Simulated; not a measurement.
**GaPH₂+ (quartet): one geometry, many settings**

Aim: run GaPH₂+ (quartet) at one geometry under a spread of methods and options, and see what each costs and gives.

Computed with an electronic-structure code, Gaussian basis. Level: the settings change from run to run.

52 further runs of the same task are left out: 16 for a known fault of the program, 17 that didn't finish, 19 set aside as unsound or not needed.

## (1) The geometry

The geometry is a PBE0/def2-TZVP stationary point (not a proven minimum) of the parent state, kept for this charge and spin. No spin-orbit coupling is included. The filled d shell of Ga may be among the frozen orbitals whatever the setting's name suggests; the logs give the count.

4 atoms, charge 1, spin multiplicity 4.

Atoms are counted from 1 here; the program's logs count them from 0.

Bond lengths: P1–Ga2 2.322 Å, Ga2–H3 1.571 Å, Ga2–H4 1.571 Å. Angles: P1–Ga2–H3 119.7°, P1–Ga2–H4 119.7°, H3–Ga2–H4 120.7°.

As a file:

```xyz
4

P     0.0000    0.0000    1.6372
Ga    0.0000    0.0000   -0.6850
H     0.0000   -1.3650   -1.4625
H     0.0000    1.3650   -1.4625
```

## (2) HF/6-31G*

in.yaml

```yaml
crystal:
  periodic: [false, false, false]
  atoms:
    - {symbol: P, position_ang: [0.000000, 0.000000, 1.637183]}
    - {symbol: Ga, position_ang: [0.000000, 0.000000, -0.685019]}
    - {symbol: H, position_ang: [0.000000, -1.364953, -1.462469]}
    - {symbol: H, position_ang: [0.000000, 1.364953, -1.462469]}
basis:
  gaussian: {orbitals: "6-31G*"}
total_charge: 1
magnetization: {spin_polarized: true, initial_magnetization: 3}
hamiltonian: {xc: hf}
output: {orbitals: {seedname: orbitals}}
```

Launch:

```bash
$ dft run in.yaml --threads 1 --pin off --events-out ev --progress --plain --max-ram 2393MiB
```

The program printed:

```text
Functional definition: HF
  name "HF"
  cite "Fock, Z. Phys. 61, 126 (1930) doi:10.1007/BF01340294"
  parent pbe
  exchange = exact_x
  correlation = 0
540 factors; integrals over basis functions are off by at most 6.0e-4 eV
mean field evaluation 1: about -61619.4976 eV, gradient 6.9e0 eV
mean field evaluation 2: about -61619.5248 eV, gradient 6.9e0 eV
mean field evaluation 4: about -61620.3603 eV, gradient 1.1e0 eV
mean field evaluation 8: about -61620.3933 eV, gradient 1.8e-1 eV
mean field -61620.39477432 eV, -2264.5077401525 hartree, gradient 1.9e-5 eV, S^2 3.755755; 0 other end points of the search recorded, 0 dependent functions left out
reference -61620.39477432 eV, -2264.5077401525 hartree; 25, 22 occupied and 33, 36 virtual orbitals, 540 factors
Total energy: -61620.39477432 eV, -2264.5077401525 hartree
```

Wall time 2.8 s (1 thread of AMD EPYC, shared host).

From the report: ⟨S²⟩ of the determinant 3.756 (pure quartet: 3.75).

## (3) CCSD on ROHF/cc-pVDZ

Changes to in.yaml since step 2:

```diff
@@ -8,6 +8,5 @@
 basis:
-  gaussian: {orbitals: "6-31G*"}
+  gaussian: {orbitals: cc-pVDZ}
 total_charge: 1
-magnetization: {spin_polarized: true, initial_magnetization: 3}
-hamiltonian: {xc: hf}
-output: {orbitals: {seedname: orbitals}}
+magnetization: {spin_polarized: false, initial_magnetization: 3}
+correlation: {method: ccsd, electrons: outside_noble_gas}
```

Launched as before.

The program printed, shortened:

```text
Functional definition: HF
  name "HF"
  cite "Fock, Z. Phys. 61, 126 (1930) doi:10.1007/BF01340294"
  parent pbe
[...]
600 factors; integrals over basis functions are off by at most 8.0e-4 eV
[...]
mean field -61627.70411378 eV, -2264.7763534232 hartree, gradient 5.4e-6 eV, S^2 3.750000; 3 other end points of the search recorded, 0 dependent functions left out
[...]
determinant -61627.70411378 eV, -2264.7763534232 hartree, with singles and doubles -61631.95383721 eV, -2264.9325278788 hartree
determinant -61625.01393555 eV, -2264.6774911969 hartree, with singles and doubles -61629.77713461 eV, -2264.8525355336 hartree
19 core orbitals not correlated: weight in the atoms' cores, before any rotation towards them, 0.996 or more for the frozen orbitals, at most 0.004 for the correlated occupied ones
reference -61627.70411378 eV, -2264.7763534232 hartree; 6, 3 occupied and 30, 33 virtual orbitals, 600 factors
second order -3.28007948 eV of doubles, -0.01524910 eV of singles
cycle   1  -4.24960861 eV  change    1.1e-4 eV  update   6.1e-4
[...]
cycle   7  -4.24972303 eV  change   -1.7e-6 eV  update   2.8e-6
Total energy: -61631.95383681 eV, -2264.9325278640 hartree
```

It took 11 s on 1 thread of AMD EPYC, shared host.

From the report: correlation -4.2497 eV; T1 0.025; largest double amplitude 0.04.

## (4) HF/cc-pVDZ

Changes to in.yaml since step 3:

```diff
@@ -10,3 +10,5 @@
 total_charge: 1
-magnetization: {spin_polarized: false, initial_magnetization: 3}
-correlation: {method: ccsd, electrons: outside_noble_gas}
+magnetization: {spin_polarized: true, initial_magnetization: 3}
+hamiltonian: {xc: hf}
+accuracy: high
+output: {orbitals: {seedname: orbitals}}
```

Same command.

The program printed:

```text
Functional definition: HF
  name "HF"
  cite "Fock, Z. Phys. 61, 126 (1930) doi:10.1007/BF01340294"
  parent pbe
  exchange = exact_x
  correlation = 0
1153 factors; integrals over basis functions are off by at most 4.4e-9 eV
mean field evaluation 1: about -61626.9367 eV, gradient 6.6e0 eV
mean field evaluation 2: about -61626.9499 eV, gradient 6.6e0 eV
mean field evaluation 4: about -61627.7098 eV, gradient 6.9e-1 eV
mean field evaluation 8: about -61627.7355 eV, gradient 9.4e-3 eV
mean field evaluation 16: about -61613.5075 eV, gradient 1.0e1 eV
mean field -61627.73550981 eV, -2264.7775072060 hartree, gradient 2.1e-8 eV, S^2 3.755997; 0 other end points of the search recorded, 0 dependent functions left out
reference -61627.73550981 eV, -2264.7775072060 hartree; 25, 22 occupied and 30, 33 virtual orbitals, 1153 factors
Total energy: -61627.73550981 eV, -2264.7775072060 hartree
```

Run time: 7 s. Hardware: 1 thread of AMD EPYC, shared host.

From the report: ⟨S²⟩ of the determinant 3.756 (pure quartet: 3.75).

## (5) CCSD(T) on UHF/cc-pVDZ

Changes to in.yaml since step 4:

```diff
@@ -11,4 +11,3 @@
 magnetization: {spin_polarized: true, initial_magnetization: 3}
-hamiltonian: {xc: hf}
+correlation: {method: ccsd_t, electrons: valence}
 accuracy: high
-output: {orbitals: {seedname: orbitals}}
```

The command is unchanged.

The program printed, shortened:

```text
Functional definition: HF
  name "HF"
  cite "Fock, Z. Phys. 61, 126 (1930) doi:10.1007/BF01340294"
  parent pbe
[...]
1153 factors; integrals over basis functions are off by at most 4.4e-9 eV
[...]
mean field -61627.73550981 eV, -2264.7775072060 hartree, gradient 2.1e-8 eV, S^2 3.755997; 1 other end points of the search recorded, 0 dependent functions left out
determinant -61627.73550981 eV, -2264.7775072060 hartree, with singles and doubles -61632.51106364 eV, -2264.9530055724 hartree
determinant -61625.57339230 eV, -2264.6980508529 hartree, with singles and doubles -61630.35389866 eV, -2264.8737312216 hartree
14 core orbitals not correlated: weight in the atoms' cores, before any rotation towards them, 1.000 or more for the frozen orbitals, at most 0.000 for the correlated occupied ones
reference -61627.73550981 eV, -2264.7775072060 hartree; 11, 8 occupied and 30, 33 virtual orbitals, 1153 factors
second order -3.81748312 eV of doubles, -0.00000000 eV of singles
cycle   1  -4.77530297 eV  change    2.5e-4 eV  update   7.3e-4
[...]
cycle  17  -4.77539330 eV  change   9.1e-10 eV  update   2.0e-9
perturbative correction -0.13559228 eV, -0.0049829244 hartree
Total energy: -61632.64649539 eV, -2264.9579825975 hartree
```

Run time: 22 s. Hardware: 1 thread of AMD EPYC, shared host.

From the report: ⟨S²⟩ of the determinant 3.756 (pure quartet: 3.75); correlation -4.9110 eV; T1 0.016; largest double amplitude 0.04.

## (6) BCCD on ROHF/cc-pVDZ

Changes to in.yaml since step 5:

```diff
@@ -10,4 +10,4 @@
 total_charge: 1
-magnetization: {spin_polarized: true, initial_magnetization: 3}
-correlation: {method: ccsd_t, electrons: valence}
-accuracy: high
+magnetization: {spin_polarized: false, initial_magnetization: 3}
+correlation: {method: bccd, electrons: outside_noble_gas}
+scf: {lower_state_search: light}
```

Launched as before.

The program printed, shortened:

```text
Functional definition: HF
  name "HF"
  cite "Fock, Z. Phys. 61, 126 (1930) doi:10.1007/BF01340294"
  parent pbe
[...]
600 factors; integrals over basis functions are off by at most 8.0e-4 eV
[...]
mean field -61627.70411378 eV, -2264.7763534232 hartree, gradient 5.4e-6 eV, S^2 3.750000; 3 other end points of the search recorded, 0 dependent functions left out
[...]
determinant -61627.70411378 eV, -2264.7763534232 hartree, with singles and doubles -61631.95383721 eV, -2264.9325278788 hartree
determinant -61625.01393555 eV, -2264.6774911969 hartree, with singles and doubles -61629.77713461 eV, -2264.8525355336 hartree
19 core orbitals not correlated: weight in the atoms' cores, before any rotation towards them, 0.996 or more for the frozen orbitals, at most 0.004 for the correlated occupied ones
reference -61627.70411378 eV, -2264.7763534232 hartree; 6, 3 occupied and 30, 33 virtual orbitals, 600 factors
second order -3.28007948 eV of doubles, -0.01524910 eV of singles
cycle   1  -4.25107775 eV  change   -1.4e-3 eV  update   6.8e-3
[...]
cycle   8  -4.24760306 eV  change   -5.5e-6 eV  update   9.7e-6
Total energy: -61631.95171684 eV, -2264.9324499565 hartree
```

Run time: 13 s. Hardware: 1 thread of AMD EPYC, shared host.

From the report: correlation -4.2476 eV; largest double amplitude 0.04.

## (7) HF/cc-pVDZ

Changes to in.yaml since step 6:

```diff
@@ -10,4 +10,4 @@
 total_charge: 1
-magnetization: {spin_polarized: false, initial_magnetization: 3}
-correlation: {method: bccd, electrons: outside_noble_gas}
-scf: {lower_state_search: light}
+magnetization: {spin_polarized: true, initial_magnetization: 3}
+hamiltonian: {xc: hf}
+output: {forces: true, orbitals: {seedname: orbitals}}
```

The command is unchanged.

The program printed, shortened:

```text
Functional definition: HF
  name "HF"
  cite "Fock, Z. Phys. 61, 126 (1930) doi:10.1007/BF01340294"
  parent pbe
[...]
600 factors; integrals over basis functions are off by at most 8.0e-4 eV
[...]
mean field -61627.73533681 eV, -2264.7775008484 hartree, gradient 2.1e-5 eV, S^2 3.755997; 0 other end points of the search recorded, 0 dependent functions left out
[...]
reference -61627.73533681 eV, -2264.7775008484 hartree; 25, 22 occupied and 30, 33 virtual orbitals, 600 factors
Total energy: -61627.73533681 eV, -2264.7775008484 hartree
Atom 0 at     0.000000     0.000000     1.637183 Å, force    -0.000000     0.000000     1.957067 eV/Å
Atom 1 at     0.000000     0.000000    -0.685019 Å, force     0.000000     0.000000    -3.617612 eV/Å
Atom 2 at     0.000000    -1.364953    -1.462469 Å, force     0.000000    -0.092421     0.830272 eV/Å
Atom 3 at     0.000000     1.364953    -1.462469 Å, force     0.000000     0.092421     0.830272 eV/Å
Dipole moment:     0.000000     0.000000     0.587555 e Å
```

It took 4.5 s on 1 thread of AMD EPYC, shared host.

From the report: ⟨S²⟩ of the determinant 3.756 (pure quartet: 3.75).

## (8) CCSD on ROHF/def2-SVPD

Changes to in.yaml since step 7:

```diff
@@ -8,6 +8,6 @@
 basis:
-  gaussian: {orbitals: cc-pVDZ}
+  gaussian: {orbitals: def2-SVPD}
 total_charge: 1
-magnetization: {spin_polarized: true, initial_magnetization: 3}
-hamiltonian: {xc: hf}
-output: {forces: true, orbitals: {seedname: orbitals}}
+magnetization: {spin_polarized: false, initial_magnetization: 3}
+correlation: {method: ccsd, electrons: outside_noble_gas}
+scf: {omitted_lower_state_checks: [cluster_reference]}
```

The command is unchanged.

The program printed, shortened:

```text
Functional definition: HF
  name "HF"
  cite "Fock, Z. Phys. 61, 126 (1930) doi:10.1007/BF01340294"
  parent pbe
[...]
741 factors; integrals over basis functions are off by at most 1.1e-3 eV
[...]
mean field -61618.91850863 eV, -2264.4534883891 hartree, gradient 1.9e-6 eV, S^2 3.750000; 3 other end points of the search recorded, 0 dependent functions left out
19 core orbitals not correlated: weight in the atoms' cores, before any rotation towards them, 0.996 or more for the frozen orbitals, at most 0.004 for the correlated occupied ones
reference -61618.91850863 eV, -2264.4534883891 hartree; 6, 3 occupied and 53, 56 virtual orbitals, 741 factors
second order -3.43775172 eV of doubles, -0.01622372 eV of singles
cycle   1  -4.13179545 eV  change   -6.8e-1 eV  update   6.9e-2
[...]
cycle  11  -4.41608596 eV  change   -9.5e-7 eV  update   6.6e-6
Total energy: -61623.33459459 eV, -2264.6157765548 hartree
Checks for a lower state left out: cluster_reference
```

Wall time 13 s (1 thread of AMD EPYC, shared host).

From the report: correlation -4.4161 eV; T1 0.026; largest double amplitude 0.04.

## (9) HF/6-31G

in.yaml

```yaml
crystal:
  periodic: [false, false, false]
  atoms:
    - {symbol: P, position_ang: [0.000000, 0.000000, 1.637183]}
    - {symbol: Ga, position_ang: [0.000000, 0.000000, -0.685019]}
    - {symbol: H, position_ang: [0.000000, -1.364953, -1.462469]}
    - {symbol: H, position_ang: [0.000000, 1.364953, -1.462469]}
basis:
  gaussian: {orbitals: 6-31G}
total_charge: 1
magnetization: {spin_polarized: true, initial_magnetization: 3}
hamiltonian: {xc: hf}
output: {forces: true, orbitals: {seedname: orbitals}}
```

The command is unchanged.

The program printed, shortened:

```text
Functional definition: HF
  name "HF"
  cite "Fock, Z. Phys. 61, 126 (1930) doi:10.1007/BF01340294"
  parent pbe
[...]
454 factors; integrals over basis functions are off by at most 6.3e-4 eV
[...]
mean field -61618.77480964 eV, -2264.4482075485 hartree, gradient 4.1e-5 eV, S^2 3.755376; 0 other end points of the search recorded, 0 dependent functions left out
[...]
reference -61618.77480964 eV, -2264.4482075485 hartree; 25, 22 occupied and 21, 24 virtual orbitals, 454 factors
Total energy: -61618.77480964 eV, -2264.4482075485 hartree
Atom 0 at     0.000000     0.000000     1.637183 Å, force    -0.000000     0.000000     2.202433 eV/Å
Atom 1 at     0.000000     0.000000    -0.685019 Å, force     0.000000    -0.000000    -3.831341 eV/Å
Atom 2 at     0.000000    -1.364953    -1.462469 Å, force     0.000000    -0.163255     0.814454 eV/Å
Atom 3 at     0.000000     1.364953    -1.462469 Å, force    -0.000000     0.163255     0.814454 eV/Å
Dipole moment:     0.000000    -0.000000     0.536634 e Å
```

Wall time 2.6 s (1 thread of AMD EPYC, shared host).

From the report: ⟨S²⟩ of the determinant 3.755 (pure quartet: 3.75).

## (10) CASSCF(3,4)/def2-SVP

Changes to in.yaml since step 9:

```diff
@@ -8,6 +8,7 @@
 basis:
-  gaussian: {orbitals: 6-31G}
+  gaussian: {orbitals: def2-SVP}
 total_charge: 1
-magnetization: {spin_polarized: true, initial_magnetization: 3}
-hamiltonian: {xc: hf}
-output: {forces: true, orbitals: {seedname: orbitals}}
+magnetization: {spin_polarized: false, initial_magnetization: 3}
+hamiltonian: {pseudopotentials: {relativity: none}}
+correlation: {active_space: {window: {electrons: 3, orbitals: 4}}}
+accuracy: high
```

The command is unchanged.

The program printed:

```text
Functional definition: HF
  name "HF"
  cite "Fock, Z. Phys. 61, 126 (1930) doi:10.1007/BF01340294"
  parent pbe
  exchange = exact_x
  correlation = 0
1100 factors; integrals over basis functions are off by at most 4.7e-9 eV
mean field evaluation 1: about -61617.8486 eV, gradient 8.1e0 eV
mean field evaluation 2: about -61617.8782 eV, gradient 8.2e0 eV
mean field evaluation 4: about -61618.7977 eV, gradient 1.3e0 eV
mean field evaluation 8: about -61618.8242 eV, gradient 1.5e-1 eV
mean field evaluation 16: about -61618.8251 eV, gradient 1.5e-8 eV
mean field evaluation 32: about -61616.3393 eV, gradient 1.6e0 eV
mean field -61618.82505932 eV, -2264.4500541903 hartree, gradient 3.5e-8 eV, S^2 3.750000; 3 other end points of the search recorded, 0 dependent functions left out
reference -61618.82505932 eV, -2264.4500541903 hartree; 25, 22 occupied and 35, 38 virtual orbitals, 1100 factors
state -61618.82505932 eV, -2264.4500541903 hartree
Total energy: -61618.82505932 eV, -2264.4500541903 hartree
```

Run time: 17 s. Hardware: 1 thread of AMD EPYC, shared host.

From the report: 4 determinants; active occupations 1.00, 1.00, 1.00, 0.00. With so small a space the active step adds no correlation: the energy is the mean field's.

## (11) The runs in one table

Where basis and cores are those of an earlier UCCSDT(Q)/cc-pVDZ run (-61632.0800 eV), and the state is the same kind, the miss against it is given.

```tsv
level	correlated	functions	energy (eV)	from UCCSDT(Q) (meV)	time
HF/6-31G*		58	-61620.3948		2.8 s
CCSD on ROHF/cc-pVDZ	outside noble gas	55	-61631.9538	126.2	11 s
HF/cc-pVDZ		55	-61627.7355	4344.5	7 s
CCSD(T) on UHF/cc-pVDZ	valence	55	-61632.6465		22 s
BCCD on ROHF/cc-pVDZ	outside noble gas	55	-61631.9517	128.3	13 s
HF/cc-pVDZ		55	-61627.7353	4344.7	4.5 s
CCSD on ROHF/def2-SVPD	outside noble gas	78	-61623.3346		13 s
HF/6-31G		46	-61618.7748		2.6 s
CASSCF(3,4)/def2-SVP		60	-61618.8251		17 s
```

## (12) What came out

```
quantity                         value
    runs                             9
quickest               HF/6-31G, 2.6 s
 slowest  CCSD(T) on UHF/cc-pVDZ, 22 s
```

What this shows: Total energies in different bases, with other cores or another treatment of relativity can't be set against each other. CCSD(T) on UHF/cc-pVDZ took 9 times as long as HF/6-31G; the jobs differ in more than the method. Among the correlated runs with a miss given, it spans +126 to +128 meV. Hartree-Fock, CASSCF and CASCI lack dynamic correlation by design.
